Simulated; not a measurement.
# InH4 (doublet): one geometry, many settings

Aim: run InH4 (doublet) at one geometry under a spread of methods and options, and see what each costs and gives.

The runs use an electronic-structure code, Gaussian basis; the settings change from run to run.

17 further runs of the same task are left out: 2 for a known fault of the program, 6 that didn't finish, 9 set aside as unsound or not needed.

## (1) The geometry

The geometry is a PBE0/def2-TZVPD stationary point (not a proven minimum) of the parent state, kept for this charge and spin. No spin-orbit coupling is included. Elements past krypton take def2 core potentials.

5 atoms, charge 0, spin multiplicity 2.

Atoms are counted from 1 here; the program's logs count them from 0.

Bond lengths: In1–H2 1.785 Å, In1–H3 1.785 Å, In1–H4 1.785 Å, In1–H5 1.785 Å. Angles: H2–In1–H3 109.5°, H2–In1–H4 109.5°, H2–In1–H5 109.5°, H3–In1–H4 109.5°, H3–In1–H5 109.5°, H4–In1–H5 109.5°.

## (2) BCCD on UHF/def2-SVPD

The input, in.yaml:

```yaml
crystal:
  periodic: [false, false, false]
  atoms:
    - {symbol: In, position_ang: [0.000000, 0.000000, 0.000000]}
    - {symbol: H, position_ang: [1.030800, 1.030800, 1.030800]}
    - {symbol: H, position_ang: [-1.030800, -1.030800, 1.030800]}
    - {symbol: H, position_ang: [-1.030800, 1.030800, -1.030800]}
    - {symbol: H, position_ang: [1.030800, -1.030800, -1.030800]}
basis:
  gaussian: {orbitals: def2-SVPD}
magnetization: {spin_polarized: true, initial_magnetization: 1}
correlation: {method: bccd, electrons: outside_noble_gas, diis_vectors: 4}
```

The run is started by

```console
$ dft run in.yaml --threads 1 --pin off --events-out ev --progress --plain --max-ram 2393MiB
```

The log of the run (excerpt; [...] marks lines left out):

```text
Functional definition: HF
  name "HF"
  cite "Fock, Z. Phys. 61, 126 (1930) doi:10.1007/BF01340294"
  parent pbe
[...]
742 factors; integrals over basis functions are off by at most 2.3e-4 eV
[...]
mean field -5207.11828653 eV, -191.3580675183 hartree, gradient 2.6e-6 eV, S^2 0.764375; 13 other end points of the search recorded, 0 dependent functions left out
determinant -5207.11828653 eV, -191.3580675183 hartree, with singles and doubles -5210.13160758 eV, -191.4688050246 hartree
determinant -5207.02761590 eV, -191.3547354341 hartree, with singles and doubles -5210.14303634 eV, -191.4692250237 hartree
determinant -5206.60839185 eV, -191.3393292345 hartree, with singles and doubles -5210.09532949 eV, -191.4674718294 hartree
determinant -5207.11828653 eV, -191.3580675183 hartree, with singles and doubles -5210.11579786 eV, -191.4682240279 hartree
determinant -5207.02761590 eV, -191.3547354341 hartree, with singles and doubles -5210.11776481 eV, -191.4682963119 hartree
determinant -5206.60839185 eV, -191.3393292345 hartree, with singles and doubles -5210.06711646 eV, -191.4664350195 hartree
9 core orbitals not correlated: weight in the atoms' cores, before any rotation towards them, 0.990 or more for the frozen orbitals, at most 0.009 for the correlated occupied ones
reference -5207.02761590 eV, -191.3547354341 hartree; 4, 3 occupied and 51, 52 virtual orbitals, 742 factors
second order -2.21631034 eV of doubles, -0.00000000 eV of singles
cycle   1  -3.08840421 eV  change    1.7e-3 eV  update   6.5e-3
[...]
cycle   8  -3.08347545 eV  change   -9.7e-7 eV  update   6.0e-6
Total energy: -5210.11109134 eV, -191.4680510668 hartree
```

Run time: 28 s. Hardware: 1 thread of AMD EPYC, shared host; peak memory 0.27 GiB.

From the report: ⟨S²⟩ of the determinant 0.856 (pure doublet: 0.75); correlation -3.0835 eV; largest double amplitude 0.07.

## (3) CISD/def2-TZVP

in.yaml: that of step 2 with these lines changed.

```diff
@@ -9,4 +9,6 @@
 basis:
-  gaussian: {orbitals: def2-SVPD}
-magnetization: {spin_polarized: true, initial_magnetization: 1}
-correlation: {method: bccd, electrons: outside_noble_gas, diis_vectors: 4}
+  gaussian: {orbitals: def2-TZVP}
+magnetization: {spin_polarized: false, initial_magnetization: 1}
+correlation: {active_space: {ras: {orbitals: [3, 1, 61], electrons: 7, max_holes: 2, max_particles: 2}, fixed_orbitals: true}}
+scf: {lower_state_search: off}
+output: {forces: true}
```

The command is unchanged.

The log of the run (excerpt; [...] marks lines left out):

```text
Functional definition: HF
  name "HF"
  cite "Fock, Z. Phys. 61, 126 (1930) doi:10.1007/BF01340294"
  parent pbe
[...]
687 factors; integrals over basis functions are off by at most 7.0e-4 eV
[...]
mean field -5207.33020578 eV, -191.3658554073 hartree, gradient 1.6e-6 eV, S^2 0.750000; 1 other end points of the search recorded, 0 dependent functions left out
reference -5207.33020578 eV, -191.3658554073 hartree; 13, 12 occupied and 61, 62 virtual orbitals, 687 factors
state -5210.30852368 eV, -191.4753065712 hartree
[...]
WARN: the results are in doubt because the forces break the atoms' symmetry
Total energy: -5210.30852368 eV, -191.4753065712 hartree
Atom 0 at     0.000000     0.000000     0.000000 Å, force     2.134281    -2.134281     2.134281 eV/Å
Atom 1 at     1.030800     1.030800     1.030800 Å, force    -0.367683     0.438074    -0.367683 eV/Å
Atom 2 at    -1.030800    -1.030800     1.030800 Å, force    -0.438074     0.367683    -0.367683 eV/Å
Atom 3 at    -1.030800     1.030800    -1.030800 Å, force    -0.960842     0.960842    -0.960842 eV/Å
Atom 4 at     1.030800    -1.030800    -1.030800 Å, force    -0.367683     0.367683    -0.438074 eV/Å
Dipole moment:    -0.321181     0.321181    -0.321181 e Å
In doubt: the forces break the atoms' symmetry
Checks for a lower state left out: starts, cluster_reference, orbital_swaps, neighbouring_geometries, increment
```

Wall time 28 s (1 thread of AMD EPYC, shared host); peak memory 0.76 GiB.

From the report: 45,270 determinants. Mind the lines of doubt at the end of the log.

## (4) CCSD on ROHF/def2-SVPD

in.yaml: that of step 3 with these lines changed.

```diff
@@ -9,6 +9,5 @@
 basis:
-  gaussian: {orbitals: def2-TZVP}
+  gaussian: {orbitals: def2-SVPD}
 magnetization: {spin_polarized: false, initial_magnetization: 1}
-correlation: {active_space: {ras: {orbitals: [3, 1, 61], electrons: 7, max_holes: 2, max_particles: 2}, fixed_orbitals: true}}
-scf: {lower_state_search: off}
-output: {forces: true}
+correlation: {method: ccsd, electrons: outside_noble_gas}
+scf: {lower_state_search: light}
```

The command is unchanged.

The log of the run (excerpt; [...] marks lines left out):

```text
Functional definition: HF
  name "HF"
  cite "Fock, Z. Phys. 61, 126 (1930) doi:10.1007/BF01340294"
  parent pbe
[...]
742 factors; integrals over basis functions are off by at most 2.3e-4 eV
[...]
mean field -5207.05279614 eV, -191.3556607908 hartree, gradient 2.2e-6 eV, S^2 0.750000; 8 other end points of the search recorded, 0 dependent functions left out
[...]
determinant -5207.05279614 eV, -191.3556607908 hartree, with singles and doubles -5210.12164901 eV, -191.4684390537 hartree
determinant -5206.56881096 eV, -191.3378746638 hartree, with singles and doubles -5210.14553499 eV, -191.4693168475 hartree
determinant -5206.28042031 eV, -191.3272765029 hartree, with singles and doubles -5210.05656068 eV, -191.4660471019 hartree
determinant -5207.05279614 eV, -191.3556607908 hartree, with singles and doubles -5210.10552464 eV, -191.4678464942 hartree
determinant -5206.56881096 eV, -191.3378746638 hartree, with singles and doubles -5210.10009316 eV, -191.4676468908 hartree
determinant -5207.05279614 eV, -191.3556607908 hartree, with singles and doubles -5210.10720403 eV, -191.4679082107 hartree
determinant -5206.56881096 eV, -191.3378746638 hartree, with singles and doubles -5210.10049000 eV, -191.4676614745 hartree
determinant -5206.28042031 eV, -191.3272765029 hartree, with singles and doubles -5210.05665952 eV, -191.4660507340 hartree
9 core orbitals not correlated: weight in the atoms' cores, before any rotation towards them, 0.992 or more for the frozen orbitals, at most 0.008 for the correlated occupied ones
reference -5206.56881096 eV, -191.3378746638 hartree; 4, 3 occupied and 51, 52 virtual orbitals, 742 factors
second order -2.52013979 eV of doubles, -0.18779220 eV of singles
cycle   1  -3.20849411 eV  change   -6.1e-1 eV  update   7.2e-2
[...]
cycle  11  -3.53167905 eV  change   -1.9e-6 eV  update   3.1e-6
WARN: these amplitudes may be one of several solutions (largest doubles amplitude 0.07, level shift 1.11 eV)
Total energy: -5210.10049002 eV, -191.4676614751 hartree
```

Run time: 28 s. Hardware: 1 thread of AMD EPYC, shared host.

From the report: correlation -3.5317 eV; T1 0.033; largest double amplitude 0.07. The report flags that the cluster equations may have other roots.

## (5) CCSD(T) on ROHF/def2-mTZVP

in.yaml: that of step 4 with these lines changed.

```diff
@@ -9,5 +9,6 @@
 basis:
-  gaussian: {orbitals: def2-SVPD}
+  gaussian: {orbitals: def2-mTZVP}
 magnetization: {spin_polarized: false, initial_magnetization: 1}
-correlation: {method: ccsd, electrons: outside_noble_gas}
-scf: {lower_state_search: light}
+hamiltonian: {pseudopotentials: {relativity: none}}
+correlation: {method: ccsd_t, electrons: all}
+accuracy: high
```

Same command.

The log of the run (excerpt; [...] marks lines left out):

```text
Functional definition: HF
  name "HF"
  cite "Fock, Z. Phys. 61, 126 (1930) doi:10.1007/BF01340294"
  parent pbe
[...]
1072 factors; integrals over basis functions are off by at most 3.0e-9 eV
[...]
mean field -5207.05732723 eV, -191.3558273055 hartree, gradient 7.8e-9 eV, S^2 0.750000; 9 other end points of the search recorded, 0 dependent functions left out
[...]
determinant -5207.05732723 eV, -191.3558273055 hartree, with singles and doubles -5212.04355481 eV, -191.5390677893 hartree
determinant -5206.56415181 eV, -191.3377034431 hartree, with singles and doubles -5212.04530099 eV, -191.5391319601 hartree
determinant -5206.27136891 eV, -191.3269438698 hartree, with singles and doubles -5212.01116818 eV, -191.5378776025 hartree
determinant -5207.05732723 eV, -191.3558273055 hartree, with singles and doubles -5212.04974762 eV, -191.5392953710 hartree
determinant -5206.56415181 eV, -191.3377034431 hartree, with singles and doubles -5212.04653744 eV, -191.5391773988 hartree
determinant -5207.05732723 eV, -191.3558273055 hartree, with singles and doubles -5212.05124272 eV, -191.5393503146 hartree
determinant -5206.56415181 eV, -191.3377034431 hartree, with singles and doubles -5212.04637284 eV, -191.5391713499 hartree
determinant -5206.27136891 eV, -191.3269438698 hartree, with singles and doubles -5212.01080875 eV, -191.5378643936 hartree
[...]
reference -5206.56415181 eV, -191.3377034431 hartree; 13, 12 occupied and 35, 36 virtual orbitals, 1072 factors
second order -4.55118775 eV of doubles, -0.19386640 eV of singles
cycle   1  -5.04303877 eV  change   -4.4e-1 eV  update   8.7e-2
[...]
cycle  22  -5.48222044 eV  change   9.6e-10 eV  update   2.6e-9
perturbative correction -0.16744904 eV, -0.0061536388 hartree
WARN: these amplitudes may be one of several solutions (largest doubles amplitude 0.09, level shift 1.12 eV)
Total energy: -5212.21382129 eV, -191.5453249670 hartree
```

Wall time 69 s (1 thread of AMD EPYC, shared host); peak memory 0.29 GiB.

From the report: correlation -5.6497 eV; T1 0.021; largest double amplitude 0.09. The report flags that the cluster equations may have other roots.

## (6) CISD/def2-SVPD

in.yaml: that of step 5 with these lines changed.

```diff
@@ -9,6 +9,6 @@
 basis:
-  gaussian: {orbitals: def2-mTZVP}
+  gaussian: {orbitals: def2-SVPD}
 magnetization: {spin_polarized: false, initial_magnetization: 1}
-hamiltonian: {pseudopotentials: {relativity: none}}
-correlation: {method: ccsd_t, electrons: all}
+correlation: {active_space: {ras: {orbitals: [3, 1, 51], electrons: 7, max_holes: 2, max_particles: 2}, fixed_orbitals: true}}
 accuracy: high
+output: {forces: true}
```

Launched as before.

The log of the run (excerpt; [...] marks lines left out):

```text
Functional definition: HF
  name "HF"
  cite "Fock, Z. Phys. 61, 126 (1930) doi:10.1007/BF01340294"
  parent pbe
[...]
1503 factors; integrals over basis functions are off by at most 2.0e-9 eV
[...]
mean field -5207.05287482 eV, -191.3556636824 hartree, gradient 1.9e-8 eV, S^2 0.750000; 8 other end points of the search recorded, 0 dependent functions left out
reference -5207.05287482 eV, -191.3556636824 hartree; 13, 12 occupied and 51, 52 virtual orbitals, 1503 factors
state -5209.95495617 eV, -191.4623132048 hartree
[...]
WARN: the results are in doubt because the forces break the atoms' symmetry
Total energy: -5209.95495617 eV, -191.4623132048 hartree
Atom 0 at     0.000000     0.000000     0.000000 Å, force    -2.124994     2.124994     2.124994 eV/Å
Atom 1 at     1.030800     1.030800     1.030800 Å, force     0.520701    -0.311908    -0.311908 eV/Å
Atom 2 at    -1.030800    -1.030800     1.030800 Å, force     0.311908    -0.520701    -0.311908 eV/Å
Atom 3 at    -1.030800     1.030800    -1.030800 Å, force     0.311908    -0.311908    -0.520701 eV/Å
Atom 4 at     1.030800    -1.030800    -1.030800 Å, force     0.980476    -0.980476    -0.980476 eV/Å
Dipole moment:     0.325862    -0.325862    -0.325862 e Å
In doubt: the forces break the atoms' symmetry
```

Wall time 31 s (1 thread of AMD EPYC, shared host); peak memory 0.46 GiB.

From the report: 31,689 determinants. The program marks this result as in doubt; its last lines say why.

## (7) MP2 on UHF/def2-mTZVP

in.yaml: that of step 6 with these lines changed.

```diff
@@ -9,6 +9,5 @@
 basis:
-  gaussian: {orbitals: def2-SVPD}
-magnetization: {spin_polarized: false, initial_magnetization: 1}
-correlation: {active_space: {ras: {orbitals: [3, 1, 51], electrons: 7, max_holes: 2, max_particles: 2}, fixed_orbitals: true}}
-accuracy: high
+  gaussian: {orbitals: def2-mTZVP}
+magnetization: {spin_polarized: true, initial_magnetization: 1}
+correlation: {method: mp2, electrons: outside_noble_gas}
 output: {forces: true}
```

Launched as before.

The log of the run (excerpt; [...] marks lines left out):

```text
Functional definition: HF
  name "HF"
  cite "Fock, Z. Phys. 61, 126 (1930) doi:10.1007/BF01340294"
  parent pbe
[...]
583 factors; integrals over basis functions are off by at most 1.6e-4 eV
[...]
mean field -5207.11963060 eV, -191.3581169119 hartree, gradient 2.5e-6 eV, S^2 0.764244; 10 other end points of the search recorded, 0 dependent functions left out
9 core orbitals not correlated: weight in the atoms' cores, before any rotation towards them, 0.981 or more for the frozen orbitals, at most 0.014 for the correlated occupied ones
reference -5207.11963060 eV, -191.3581169119 hartree; 4, 3 occupied and 35, 36 virtual orbitals, 583 factors
second order -1.63064761 eV of doubles, -0.00000000 eV of singles
[...]
WARN: the results are in doubt because the forces break the atoms' symmetry
Total energy: -5208.75027820 eV, -191.4180421063 hartree
Atom 0 at     0.000000     0.000000     0.000000 Å, force    -2.355480     2.355480     2.355480 eV/Å
Atom 1 at     1.030800     1.030800     1.030800 Å, force     0.464703    -0.395329    -0.395329 eV/Å
Atom 2 at    -1.030800    -1.030800     1.030800 Å, force     0.395329    -0.464703    -0.395329 eV/Å
Atom 3 at    -1.030800     1.030800    -1.030800 Å, force     0.395329    -0.395329    -0.464702 eV/Å
Atom 4 at     1.030800    -1.030800    -1.030800 Å, force     1.100119    -1.100119    -1.100119 eV/Å
Dipole moment:     0.327020    -0.327020    -0.327020 e Å
In doubt: the forces break the atoms' symmetry
```

It took 6 s on 1 thread of AMD EPYC, shared host.

From the report: ⟨S²⟩ of the determinant 0.764 (pure doublet: 0.75). The program marks this result as in doubt; its last lines say why.

## (8) HF/def2-mTZVP

in.yaml: that of step 7 with these lines changed.

```diff
@@ -11,3 +11,3 @@
 magnetization: {spin_polarized: true, initial_magnetization: 1}
-correlation: {method: mp2, electrons: outside_noble_gas}
-output: {forces: true}
+hamiltonian: {xc: hf}
+output: {orbitals: {seedname: orbitals}}
```

The command is unchanged.

The log of the run (excerpt; [...] marks lines left out):

```text
Functional definition: HF
  name "HF"
  cite "Fock, Z. Phys. 61, 126 (1930) doi:10.1007/BF01340294"
  parent pbe
[...]
583 factors; integrals over basis functions are off by at most 1.6e-4 eV
[...]
mean field -5207.11963060 eV, -191.3581169119 hartree, gradient 2.1e-5 eV, S^2 0.764244; 7 other end points of the search recorded, 0 dependent functions left out
reference -5207.11963060 eV, -191.3581169119 hartree; 13, 12 occupied and 35, 36 virtual orbitals, 583 factors
Total energy: -5207.11963060 eV, -191.3581169119 hartree
```

Wall time 2.9 s (1 thread of AMD EPYC, shared host).

From the report: ⟨S²⟩ of the determinant 0.764 (pure doublet: 0.75).

## (9) BCCD/def2-SVPD

in.yaml: that of step 8 with these lines changed.

```diff
@@ -9,5 +9,6 @@
 basis:
-  gaussian: {orbitals: def2-mTZVP}
+  gaussian: {orbitals: def2-SVPD}
 magnetization: {spin_polarized: true, initial_magnetization: 1}
-hamiltonian: {xc: hf}
-output: {orbitals: {seedname: orbitals}}
+hamiltonian: {xc: {name: B3LYP}}
+correlation: {method: bccd, electrons: outside_noble_gas}
+output: {forces: true}
```

The command is unchanged.

The log of the run (excerpt; [...] marks lines left out):

```text
Functional definition: B3LYP
  name "B3LYP"
  cite "Stephens, Devlin, Chabalowski & Frisch, J. Phys. Chem. 98, 11623 (1994) doi:10.1021/j100096a001"
  cite "Becke, Phys. Rev. A 38, 3098 (1988) doi:10.1103/PhysRevA.38.3098"
  cite "Lee, Yang & Parr, Phys. Rev. B 37, 785 (1988) doi:10.1103/PhysRevB.37.785"
  cite "Vosko, Wilk & Nusair, Can. J. Phys. 58, 1200 (1980) doi:10.1139/p80-159"
[...]
742 factors; integrals over basis functions are off by at most 2.3e-4 eV
[...]
mean field -5236.55142408 eV, -192.4397153730 hartree, gradient 4.9e-6 eV, S^2 0.762522; 8 other end points of the search recorded, 0 dependent functions left out
9 core orbitals not correlated: weight in the atoms' cores, before any rotation towards them, 0.994 or more for the frozen orbitals, at most 0.004 for the correlated occupied ones
reference -5206.13939103 eV, -191.3220937724 hartree; 4, 3 occupied and 51, 52 virtual orbitals, 742 factors
second order -2.75851255 eV of doubles, -0.21458450 eV of singles
cycle   1  -3.50626334 eV  change   -5.3e-1 eV  update   7.0e-2
[...]
cycle  13  -3.78645414 eV  change    2.1e-7 eV  update   9.4e-8
[...]
WARN: the results are in doubt because the forces break the atoms' symmetry
Total energy: -5209.92584517 eV, -191.4612433953 hartree
Atom 0 at     0.000000     0.000000     0.000000 Å, force    -0.000000    -0.000000     0.000003 eV/Å
Atom 1 at     1.030800     1.030800     1.030800 Å, force     0.470614    -0.278372     0.470614 eV/Å
Atom 2 at    -1.030800    -1.030800     1.030800 Å, force    -0.470614     0.278372     0.470614 eV/Å
Atom 3 at    -1.030800     1.030800    -1.030800 Å, force    -0.470615    -0.278371    -0.470615 eV/Å
Atom 4 at     1.030800    -1.030800    -1.030800 Å, force     0.470615     0.278371    -0.470615 eV/Å
Dipole moment:     0.000000    -0.000000    -0.000000 e Å
In doubt: the forces break the atoms' symmetry
```

Run time: 40 s. Hardware: 1 thread of AMD EPYC, shared host; peak memory 0.38 GiB.

From the report: ⟨S²⟩ of the determinant 0.763 (pure doublet: 0.75); correlation -3.7865 eV; largest double amplitude 0.07. The program marks this result as in doubt; its last lines say why.

## (10) CISD/def2-SVPD

in.yaml: that of step 9 with these lines changed.

```diff
@@ -10,5 +10,4 @@
   gaussian: {orbitals: def2-SVPD}
-magnetization: {spin_polarized: true, initial_magnetization: 1}
-hamiltonian: {xc: {name: B3LYP}}
-correlation: {method: bccd, electrons: outside_noble_gas}
+magnetization: {spin_polarized: false, initial_magnetization: 1}
+correlation: {active_space: {ras: {orbitals: [8, 1, 51], electrons: 17, max_holes: 2, max_particles: 2}, fixed_orbitals: true}}
 output: {forces: true}
```

Same command.

The log of the run (excerpt; [...] marks lines left out):

```text
Functional definition: HF
  name "HF"
  cite "Fock, Z. Phys. 61, 126 (1930) doi:10.1007/BF01340294"
  parent pbe
[...]
742 factors; integrals over basis functions are off by at most 2.3e-4 eV
[...]
mean field -5207.05279614 eV, -191.3556607908 hartree, gradient 2.2e-6 eV, S^2 0.750000; 7 other end points of the search recorded, 0 dependent functions left out
reference -5207.05279614 eV, -191.3556607908 hartree; 13, 12 occupied and 51, 52 virtual orbitals, 742 factors
state -5210.90489206 eV, -191.4972227051 hartree
[...]
WARN: the results are in doubt because the forces break the atoms' symmetry
Total energy: -5210.90489206 eV, -191.4972227051 hartree
Atom 0 at     0.000000     0.000000     0.000000 Å, force     2.146856    -2.146856     2.146856 eV/Å
Atom 1 at     1.030800     1.030800     1.030800 Å, force    -0.467143     0.373277    -0.467143 eV/Å
Atom 2 at    -1.030800    -1.030800     1.030800 Å, force    -0.373277     0.467143    -0.467143 eV/Å
Atom 3 at    -1.030800     1.030800    -1.030800 Å, force    -0.839294     0.839294    -0.839294 eV/Å
Atom 4 at     1.030800    -1.030800    -1.030800 Å, force    -0.467143     0.467143    -0.373277 eV/Å
Dipole moment:    -0.322002     0.322002    -0.322002 e Å
In doubt: the forces break the atoms' symmetry
```

Wall time 80 s (1 thread of AMD EPYC, shared host); peak memory 0.61 GiB.

From the report: 215,244 determinants. Mind the lines of doubt at the end of the log.

## (11) The runs in one table

Where basis and cores are those of an earlier UCCSDT(Q)/def2-SVPD run (-5210.2081 eV), and the state is the same kind, the miss against it is given. † marks a result that the program doubts.

```tsv
level	correlated	functions	energy (eV)	from UCCSDT(Q) (meV)	time
BCCD on UHF/def2-SVPD	outside noble gas	64	-5210.1111	97.1	28 s
CISD/def2-TZVP †	outside noble gas	74	-5210.3085		28 s
CCSD on ROHF/def2-SVPD †	outside noble gas	64	-5210.1005	107.7	28 s
CCSD(T) on ROHF/def2-mTZVP †	all	48	-5212.2138		69 s
CISD/def2-SVPD †	outside noble gas	64	-5209.9550	253.2	31 s
MP2 on UHF/def2-mTZVP †	outside noble gas	48	-5208.7503		6 s
HF/def2-mTZVP		48	-5207.1196		2.9 s
BCCD/def2-SVPD (on B3LYP orbitals) †	outside noble gas	64	-5209.9258	282.3	40 s
CISD/def2-SVPD †	valence	64	-5210.9049		80 s
```

## (12) What came out

| quantity | value |
| --- | --- |
| runs | 9 |
| quickest | HF/def2-mTZVP, 2.9 s |
| slowest | CISD/def2-SVPD †, 80 s |

**Reading.** Total energies in different bases, with other cores or another treatment of relativity can't be set against each other. CISD/def2-SVPD † took 27 times as long as HF/def2-mTZVP; the jobs differ in more than the method. Among the correlated runs with a miss given, it spans +97 to +282 meV. Cores frozen from Kohn-Sham orbitals shift the total energy.
